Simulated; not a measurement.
# Cu3Pd, space group Pm-3m: a point defect in a supercell

With the Python package of the program (0.2.0).

At the Python prompt:
```pycon
>>> import warnings
>>> import dft as az
>>> import numpy as np
>>> warnings.simplefilter("ignore", az.DeckWarning)
>>> vectors = np.array([
...     [3.69, 0.0, 0.0],
...     [0.0, 3.69, 0.0],
...     [0.0, 0.0, 3.69],
... ])
>>> structure = (
...     az.Lattice.of(vectors)
...     .atom("Cu", [0.0, 0.5, 0.5])
...     .atom("Cu", [0.5, 0.0, 0.5])
...     .atom("Cu", [0.5, 0.5, 0.0])
...     .atom("Pd", [0.0, 0.0, 0.0])
... )
>>> host = structure.supercell(2, 2, 1)
>>> defective = host.substitution("Zn", at=[0.0, 0.5, 0.5], replaces="Cu")
>>> def with_settings(structure):
...     return (
...         structure.calculation()
...         .functional(az.Functional.PBE)
...         .kpoints(2, 2, 3)
...         .occupations("Marzari-Vanderbilt")
...         .basis(550)  # plane waves up to this kinetic energy
...         .band_table()  # levels at the mesh points
...     )
...
>>> perfect = with_settings(host).run().report

>>> calc = with_settings(defective).forces()
>>> outcome = calc.run()
>>> rep = outcome.report
>>> {key: value for key, value in rep.items() if isinstance(value, (int, float)) and "ev" in key}
{'n_hpsi_unsolved_levels': 366, 'gap_by_band_count_ev': -1.214396730134446, 'fermi_energy_ev': 17.384870704368883, 'harris_foulkes_ev': -104089.5797637022, 'scf_correction_max_component_ev_ang': 0.001230044087899375, 'free_energy_ev': -104089.57976368132, 'internal_energy_ev': -104089.57574831475, 'lagrangian_ev': -104089.57976368132, 'energy_sigma0_ev': -104089.5784252258, 'lagrangian_sigma0_ev': -104089.5784252258, 'lagrangian_above_aufbau_ev': -0.004307059814851194, 'entropy_ts_ev': 0.004015366581400166, 'loop_fermi_energy_ev': 17.384870704368883, 'occupations_fermi_energy_ev': 17.384870704368883}
>>> n_host, n_defect = len(perfect["lattice"]["sites"]), len(rep["lattice"]["sites"])
>>> print(f"perfect cell: {n_host} atoms, F = {perfect['free_energy_ev']:.4f} eV")
perfect cell: 16 atoms, F = -107395.0936 eV
>>> print(f"defect cell:  {n_defect} atoms, F = {rep['free_energy_ev']:.4f} eV")
defect cell:  16 atoms, F = -104089.5798 eV
>>> # chemical potentials are still to be added to this difference
>>> print(f"difference {rep['free_energy_ev'] - perfect['free_energy_ev']:.4f} eV (no chemical potentials)")
difference 3305.5138 eV (no chemical potentials)
>>> for label, run in (("perfect", perfect), ("defect", rep)):
...     levels, filled = np.array(run["eigenvalues_ev"][0]), np.array(run["occupations"][0])
...     top = int(np.argmin(np.abs(levels - run["fermi_energy_ev"])))
...     window = slice(max(top - 3, 0), top + 4)
...     print(label, "levels near E_F at the first k-point:", ", ".join(f"{e - run['fermi_energy_ev']:.2f} ({f:.2f})" for e, f in zip(levels[window], filled[window])))
...
perfect levels near E_F at the first k-point: -0.43 (2.00), -0.43 (2.00), -0.41 (2.00), 0.03 (0.47), 0.03 (0.47), 1.10 (0.00), 1.21 (0.00)
defect levels near E_F at the first k-point: -0.45 (2.00), -0.39 (2.00), -0.14 (2.17), -0.14 (2.17), 0.99 (0.00), 1.09 (0.00), 1.88 (0.00)
>>> pull = np.linalg.norm(rep["forces_ev_ang"], axis=1)
>>> for atom in np.argsort(-pull)[:5]:
...     print(f"force on {outcome.lattice.sites[atom].symbol}{atom}: {pull[atom]:.3f} eV/A")
...
force on Cu10: 0.283 eV/A
force on Cu2: 0.283 eV/A
force on Cu9: 0.149 eV/A
force on Cu1: 0.149 eV/A
force on Cu13: 0.149 eV/A
```

Total energies depend on the potentials; only differences at equal settings carry meaning. A total without «per atom» is that of the cell as typed. The mesh is modest for a metal, so energies can be off by several to tens of meV an atom and pressures by half a GPa or more; differences at equal mesh fare better. Only differences from the Fermi energy are physical; the zero of the scale is a convention. A gap by band count of zero or less means overlapping bands, a metal, and at an odd count of electrons it is no gap at all. The atoms stand at ideal sites; relaxing them can change energy and levels by an eV or more. The difference holds no chemical potentials. Errors of mesh and smearing per atom add up over the supercell, so the energy can be off by tenths of an eV. Each cell's levels count from its own Fermi level and aren't aligned; one k-point can hide that the defect cell is metallic. The structure is a deposited one; some such entries were measured under pressure or heat, so a shift against it needn't be the functional's error alone. Gaps and levels are Kohn-Sham values on a finite set of k-points, without spin-orbit coupling. The supercell is small, so the defect meets its images and the energies aren't those of an isolated defect; a partly filled defect level may also lower its energy by spin or distortion. For a charged cell the difference holds no correction, alignment or term for the electrons' reservoir. Hardware and time: 39 s on 1 thread of Intel(R) Xeon(R) Platinum 8488C (Sapphire Rapids), on a shared host, peak memory 0.94 GiB.

(Lines on the test bed's own set-up are left out of the output.)
